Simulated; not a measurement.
**Sr2CdPt2: what changed settings do**

Aim: change settings of a sound input for Sr2CdPt2 at random, sound and unsound, see how each run ends, and step back from each failure until it runs.

Computed with an electronic-structure code (DFT PBE, scalar-relativistic, plane waves, PAW for the reference; the trials change it, as their inputs show, unless a step's input says otherwise).

2 further runs of the same task are left out: 1 that didn't finish, 1 set aside as unsound or not needed.

## Step 1: The starting structure

The structure is orthorhombic, space group Immm (No. 71). The conventional cell has a = 4.560 Å, b = 5.935 Å, c = 9.187 Å, α = 90.00°, β = 90.00°, γ = 90.00°. Sr (site symmetry mm2) has 6 Pt at 3.19 to 3.23 Å and 4 Cd at 3.49 to 3.58 Å as nearest neighbours. Around Cd (site symmetry mmm) lie 4 Pt at 2.79 Å. Pt (site symmetry m2m) is surrounded by 1 Pt at 2.73 Å and 2 Cd at 2.79 Å.

Coordinates:

```
Sr Cd Pt
1.0
    -2.27980    2.96755    4.59370
     2.27980   -2.96755    4.59370
     2.27980    2.96755   -4.59370
Sr Cd Pt
2 1 2
Cartesian
  0.0000 2.9676 1.8370
  2.2798 0.0000 2.7567
  0.0000 0.0000 0.0000
  0.0000 1.3671 4.5937
  2.2798 1.6005 0.0000
```

Source of the structure: the Crystallography Open Database. It is taken as it stands there.

## Step 2: The reference input

input.yaml

```yaml
crystal:
  lattice:
    - [-2.2798, 2.96755, 4.5937]
    - [2.2798, -2.96755, 4.5937]
    - [2.2798, 2.96755, -4.5937]
  atoms:
    - { symbol: Sr, position: [0.69995, 0.19995, 0.5] }
    - { symbol: Sr, position: [0.30005, 0.80005, 0.5] }
    - { symbol: Cd, position: [0.0, 0.0, 0.0] }
    - { symbol: Pt, position: [0.73034, 0.5, 0.23034] }
    - { symbol: Pt, position: [0.26966, 0.5, 0.76966] }
basis:
  ecutwfc: 420
kpoints:
  mp_grid: { grid: [4, 4, 4] }
hamiltonian:
  xc: pbe
scf:
  occupations: { method: gaussian, width: 0.1 }
output:
  forces: true
  stress: true
  eigenvalues: true
```

It was run beforehand and gave: -8078.5256 eV/atom at zero smearing, pressure 1.65 GPa, largest force 0.104 eV/Å, no gap on the mesh, in 9 SCF cycles and 13 s.

The inputs are trials, many of them unsound on purpose. Their numbers show the effect of the settings and aren't properties of the material. Energies are extrapolated to zero smearing. Many trials also carry a cap on SCF cycles, which stays when other changes are undone.

## Step 3: Trial 1

input.yaml: that of step 2 with these lines changed.

```diff
@@ -12,3 +12,3 @@
 basis:
-  ecutwfc: 420
+  ecutwfc: 350
 kpoints:
```

Run with:

```bash
$ dft run input.yaml --threads 1 --pin off --max-ram 1331MiB --backend cpu --events-out ev --progress --plain --runs-dir out
```

The program printed, shortened:

```text
Warning: basis.ecutwfc = 350 eV is below the records' recommended 420 eV, and the density's cutoff is lower with it unless basis.ecutrho_ratio is high enough to keep the records' density cutoff: compare with a run at a higher cutoff
Warning: RAYON_NUM_THREADS=1 ignored (pool sized by the plan → 1); use --threads N
[...]
Pseudopotentials: kind: paw
Pseudopotential: Sr, paw, valence charge 10, recommended cutoff 420 eV (normal), Sr.paw
Pseudopotential: Cd, paw, valence charge 20, recommended cutoff 420 eV (normal), Cd.paw
Pseudopotential: Pt, paw, valence charge 18, recommended cutoff 420 eV (normal), Pt.paw
Functional definition: PBE
[...]
Crystal: 5 atoms, lattice volume = 124.313 Å³
Basis set: ecut = 350 eV, 1817 PW (Γ), exchange–correlation on 80×80×80 points (8 copies of the dense FFT grid, shifted against one another)
Bands: 46, of which v1, the nominal top of the filled ones, is band 38 counted from 1 (37 counted from 0)
Symmetry: 8 space group operations
Space group: Immm (ITA 71), of the structure as read, at distance tolerance 5.0e-5 Å
k-points: 18 of 64
[...]
SCF iter   1: F=—  HF=-40392.612279 eV  |F-HF|=—  |Δ(HF+E_count)|=         —  Δρ=2.42e-3  dr2=1.07e-2  ethr=1.77e-3  ⟨swp⟩=9.7  Hψ=3795  notcnv=0
[...]
SCF iter  10: F=-40392.616354 eV  HF=-40392.616354 eV  |F-HF|=1.46e-11  |Δ(HF+E_count)|=   1.96e-8  Δρ=5.61e-7  dr2=4.78e-10  ethr=1.32e-10  ⟨swp⟩=9.7  Hψ=3071  notcnv=0
[...]
SCF converged after 10 iterations
Free energy (F): -40392.616354 eV
[...]
E sigma→0 (E₀):  -40392.610307 eV
Entropy (-TS):   -0.012094 eV (-2.419 meV/atom)
Fermi energy:    12.772372 eV
[...]
--- Forces (eV/Å), atoms counted from 1 ---
  atom   1  Sr     0.00000000     0.00000000    -0.01297608
  atom   2  Sr     0.00000000     0.00000000     0.01297608
  atom   3  Cd     0.00000000     0.00000000     0.00000000
  atom   4  Pt     0.00000000    -0.10387626     0.00000000
  atom   5  Pt     0.00000000     0.10387626     0.00000000
[...]
--- Stress (GPa, compression-positive) ---
        2.752863       0.000000       0.000000
        0.000000       1.524006       0.000000
        0.000000       0.000000       0.657556
  P = ⅓ Tr σ = 1.6448 GPa (16.448 kbar)
--- Band table (eV; the first three rows and the last of 18) ---
[...]
```

Run time: 10 s. Hardware: 1 thread of an x86-64 CPU, shared host; peak memory 0.42 GiB.

The run converges in 10 SCF iterations on 18 irreducible k-points: energy 3.55 meV per atom above the reference, pressure 1.64 GPa, largest force 0.104 eV/Å, no gap on the mesh. It warns that the cutoff lies under the recommended one.

## Step 4: Trial 2

input.yaml: that of step 2 with these lines changed.

```diff
@@ -18,3 +18,4 @@
 scf:
-  occupations: { method: gaussian, width: 0.1 }
+  occupations: { method: fixed }
+  max_iter: 70
 output:
```

Run with:

```bash
$ dft run input.yaml --threads 1 --pin off --max-ram 1331MiB --backend cpu --events-out ev --progress --plain --runs-dir out
```

The program printed:

```text
Warning: RAYON_NUM_THREADS=1 ignored (pool sized by the plan → 1); use --threads N
Engine: dft, x86_64-unknown-linux-gnu
Pseudopotentials: kind: paw
Pseudopotential: Sr, paw, valence charge 10, recommended cutoff 420 eV (normal), Sr.paw
Pseudopotential: Cd, paw, valence charge 20, recommended cutoff 420 eV (normal), Cd.paw
Pseudopotential: Pt, paw, valence charge 18, recommended cutoff 420 eV (normal), Pt.paw
Functional definition: PBE
  parameter kappa = 0.804
  parameter beta = 0.06672455060314922
  exchange = pbe_x(kappa = kappa, mu = beta*pi^2/3)
  correlation = pbe_c(beta = beta)
Crystal: 5 atoms, lattice volume = 124.313 Å³
Basis set: ecut = 420 eV, 2429 PW (Γ), exchange–correlation on 80×80×80 points (8 copies of the dense FFT grid, shifted against one another)
Bands: 46, of which v1, the nominal top of the filled ones, is band 38 counted from 1 (37 counted from 0)
Symmetry: 8 space group operations
Space group: Immm (ITA 71), of the structure as read, at distance tolerance 5.0e-5 Å
k-points: 18 of 64
Non-local potential: Sr, projectors of the file, l = 0: 3, l = 1: 2, l = 2: 2
Non-local potential: Cd, projectors of the file, l = 0: 3, l = 1: 2, l = 2: 2, l = 3: 1
Non-local potential: Pt, projectors of the file, l = 0: 3, l = 1: 2, l = 2: 2, l = 3: 1
PAW form: soft (Blöchl's): semilocal exchange-correlation on the pseudo side does not see the compensation charge
PAW one-centre angular grid: Sr, 110 points (default); XC on 64 Gauss nodes
PAW one-centre angular grid: Cd, 590 points (default); XC on 64 Gauss nodes
PAW one-centre angular grid: Pt, 590 points (default); XC on 64 Gauss nodes
Initial density: superposition of atomic densities (neutral atoms: chi_scale 0, normalization atom), corrected by the library's trained network
Initial wavefunctions: pseudopotential atomic-orbital guess
Functional: x = pbe(κ = 0.804, μ = 0.2195149727645171), c = pbe(β = 0.06672455060314922)
SCF iter   1: F=—  HF=-40392.309835 eV  |F-HF|=—  |Δ(HF+E_count)|=         —  Δρ=5.59e-3  dr2=7.69e-2  ethr=1.77e-3  ⟨swp⟩=5.0  Hψ=2946  notcnv=0  defer=61
preconditioner: auto → Resta (q_TF=auto, 2.513 Å⁻¹)  ε∞=6.0  [insulator: Δε(μ)=0.012 eV  Ē_g=10.313 eV  n_scr=32 (ndim 8)  ℏωp=23.1 eV  f_vac=0.000  ε∞_Penn≈6.0]
SCF iter   2: F=—  HF=-40392.299171 eV  |F-HF|=—  |Δ(HF+E_count)|=   1.07e-2  Δρ=2.81e-3  dr2=2.39e-2  ethr=1.01e-4  ⟨swp⟩=2.4  Hψ=1224  notcnv=0  defer=106
SCF iter   3: F=—  HF=-40392.294206 eV  |F-HF|=—  |Δ(HF+E_count)|=   4.96e-3  Δρ=1.40e-3  dr2=2.39e-3  ethr=3.14e-5  ⟨swp⟩=2.9  Hψ=1079  notcnv=0  defer=108
SCF iter   4: F=—  HF=-40392.293771 eV  |F-HF|=—  |Δ(HF+E_count)|=   4.35e-4  Δρ=5.48e-4  dr2=4.44e-4  ethr=3.14e-6  ⟨swp⟩=2.4  Hψ=1173  notcnv=0  defer=108
SCF iter   5: F=—  HF=-40392.294151 eV  |F-HF|=—  |Δ(HF+E_count)|=   3.80e-4  Δρ=1.10e-3  dr2=3.62e-3  ethr=5.85e-7  ⟨swp⟩=2.0  Hψ=1101  notcnv=0  defer=85  recentre
SCF iter   6: F=—  HF=-40392.293772 eV  |F-HF|=—  |Δ(HF+E_count)|=   3.79e-4  Δρ=2.77e-4  dr2=1.97e-4  ethr=5.85e-7  ⟨swp⟩=2.1  Hψ=1049  notcnv=0  defer=49
SCF iter   7: F=—  HF=-40392.293759 eV  |F-HF|=—  |Δ(HF+E_count)|=   1.30e-5  Δρ=2.15e-4  dr2=1.41e-4  ethr=2.60e-7  ⟨swp⟩=1.0  Hψ=784  notcnv=0  defer=47
SCF iter   8: F=—  HF=-40392.293892 eV  |F-HF|=—  |Δ(HF+E_count)|=   1.34e-4  Δρ=9.14e-4  dr2=2.45e-3  ethr=1.85e-7  ⟨swp⟩=1.2  Hψ=787  notcnv=0  defer=44  recentre
SCF iter   9: F=—  HF=-40392.293833 eV  |F-HF|=—  |Δ(HF+E_count)|=   5.95e-5  Δρ=8.57e-4  dr2=2.15e-3  ethr=1.85e-7  ⟨swp⟩=1.0  Hψ=784  notcnv=0  defer=44
SCF iter  10: F=—  HF=-40392.293796 eV  |F-HF|=—  |Δ(HF+E_count)|=   3.69e-5  Δρ=2.07e-4  dr2=1.21e-4  ethr=1.85e-7  ⟨swp⟩=1.0  Hψ=784  notcnv=0  defer=44
[... 50 lines left out ...]
SCF iter  61: F=—  HF=-40392.293795 eV  |F-HF|=—  |Δ(HF+E_count)|=   1.82e-6  Δρ=8.32e-4  dr2=2.02e-3  ethr=1.46e-7  ⟨swp⟩=1.0  Hψ=784  notcnv=0  defer=44  recentre
SCF iter  62: F=—  HF=-40392.293785 eV  |F-HF|=—  |Δ(HF+E_count)|=   9.41e-6  Δρ=2.01e-4  dr2=1.17e-4  ethr=1.46e-7  ⟨swp⟩=1.0  Hψ=784  notcnv=0  defer=44
SCF iter  63: F=—  HF=-40392.293822 eV  |F-HF|=—  |Δ(HF+E_count)|=   3.61e-5  Δρ=8.58e-4  dr2=2.14e-3  ethr=1.46e-7  ⟨swp⟩=1.0  Hψ=784  notcnv=0  defer=44  recentre
SCF iter  64: F=—  HF=-40392.293816 eV  |F-HF|=—  |Δ(HF+E_count)|=   5.32e-6  Δρ=8.47e-4  dr2=2.09e-3  ethr=1.46e-7  ⟨swp⟩=1.0  Hψ=784  notcnv=0  defer=44
SCF iter  65: F=—  HF=-40392.293801 eV  |F-HF|=—  |Δ(HF+E_count)|=   1.52e-5  Δρ=2.42e-4  dr2=1.69e-4  ethr=1.46e-7  ⟨swp⟩=1.0  Hψ=784  notcnv=0  defer=44
SCF iter  66: F=—  HF=-40392.293790 eV  |F-HF|=—  |Δ(HF+E_count)|=   1.15e-5  Δρ=2.05e-4  dr2=1.22e-4  ethr=1.46e-7  ⟨swp⟩=1.0  Hψ=784  notcnv=0  defer=44
SCF iter  67: F=—  HF=-40392.293797 eV  |F-HF|=—  |Δ(HF+E_count)|=   7.15e-6  Δρ=8.34e-4  dr2=2.03e-3  ethr=1.46e-7  ⟨swp⟩=1.0  Hψ=784  notcnv=0  defer=44  recentre
SCF iter  68: F=—  HF=-40392.293786 eV  |F-HF|=—  |Δ(HF+E_count)|=   1.04e-5  Δρ=8.27e-4  dr2=1.99e-3  ethr=1.46e-7  ⟨swp⟩=10.8  Hψ=3107  notcnv=0
SCF iter  69: F=—  HF=-40392.293797 eV  |F-HF|=—  |Δ(HF+E_count)|=   1.07e-5  Δρ=2.31e-4  dr2=1.55e-4  ethr=1.46e-7  ⟨swp⟩=2.3  Hψ=1913  notcnv=0
SCF iter  70: F=—  HF=-40392.293789 eV  |F-HF|=—  |Δ(HF+E_count)|=   7.83e-6  Δρ=2.10e-4  dr2=1.29e-4  ethr=1.46e-7  ⟨swp⟩=1.2  Hψ=1715  notcnv=0
Error: did not converge after 70 iterations: dr2 = 1.29e-4 (threshold 1.00e-7), under the density mixer `msr1`, which `scf.mixing.algorithm: auto` chose by the deck's other keys (type `scf.mixing.algorithm: msr1` to keep it); at k-index 16, counted from 0 in this SCF's own list of k-points, the highest band that the last eigensolve's fill by count filled, 12.959159 eV, and the lowest that it left empty, 12.959540 eV, lay 3.810e-4 eV apart, the closest at any k-point: where those lie closer than the levels still move from one iteration to the next, and no symmetry of the run holds them equal, such a fill need not settle, and opposed starting moments at zero total moment, or else a narrow smearing, may settle it (`scf.occupations.method`, Limitations, in the input reference); raise `scf.max_iter`, which need not help a stalled SCF, or adjust the mixing (`scf.mixing`) or, under a smearing, its width (`scf.occupations.width`, in either direction: another width is another result); this SCF holds its density and magnetisation to the symmetry operations that it keeps, and cannot end on a state that breaks one of them: if the state sought breaks one, re-run with `crystal.symmetry.detect: false`, without `crystal.symmetry.time_reversal: true`, on a non-collinear deck whose state breaks time reversal, with `crystal.symmetry.time_reversal: false` beside it (there exact exchange or a DFT+U term alone can polarise the run; a magnetic state wants starting moments), where the deck allows it (that run may end on another state, and need not converge either); this run sums exchange and correlation on more points than the dense box has (`basis.xc_grid`), where a deck that converges on the dense box may not converge: try another level (where the key is left out runs that use forces, runs that use the stress, dielectric runs by a finite field, finite-displacement phonons, runs of phonons.displacement_patterns under a GGA or a meta-GGA, phonons by method: dfpt, dielectric runs by the response, runs on support functions, runs on PAW files under a meta-GGA or a hybrid on one, runs at kind: all_electron or under a hybrid on a GGA, runs under a text's formulas of a gradient, and runs on PAW files that evaluate rPW86 or Becke's exchange or LYP's correlation can take a finer level, which can go by the root key accuracy; a number is taken as typed), or, where it is served, `1`, the dense box, on which forces and the stress change with where the atoms sit on the grid; a lower level also moves a field's Born charges, by the response (dielectric, § Limitations, in the input reference) or by a finite field; under a meta-GGA, try another mixer (`scf.mixing.algorithm: anderson` or `broyden`); mind that the stability of the state on which such a run converges can go unchecked at the default of `scf.lower_state_search`; see `basis.xc_grid`, Limitations — the other mixer that `auto` picks from is left to try (`scf.mixing.algorithm: broyden`); it can need more iterations, either can converge an SCF that the other leaves open, and the two can end on different states; the input reference at `scf.mixing.algorithm` says more, and from which start to try it
```

It took 45 s on 1 thread of an x86-64 CPU, shared host; peak memory 0.41 GiB.

The run stops unconverged after 70 SCF iterations.

With the occupations set back no drawn change is left, and the reference run shows that this converges.

(Continued in part 2 of 2.)
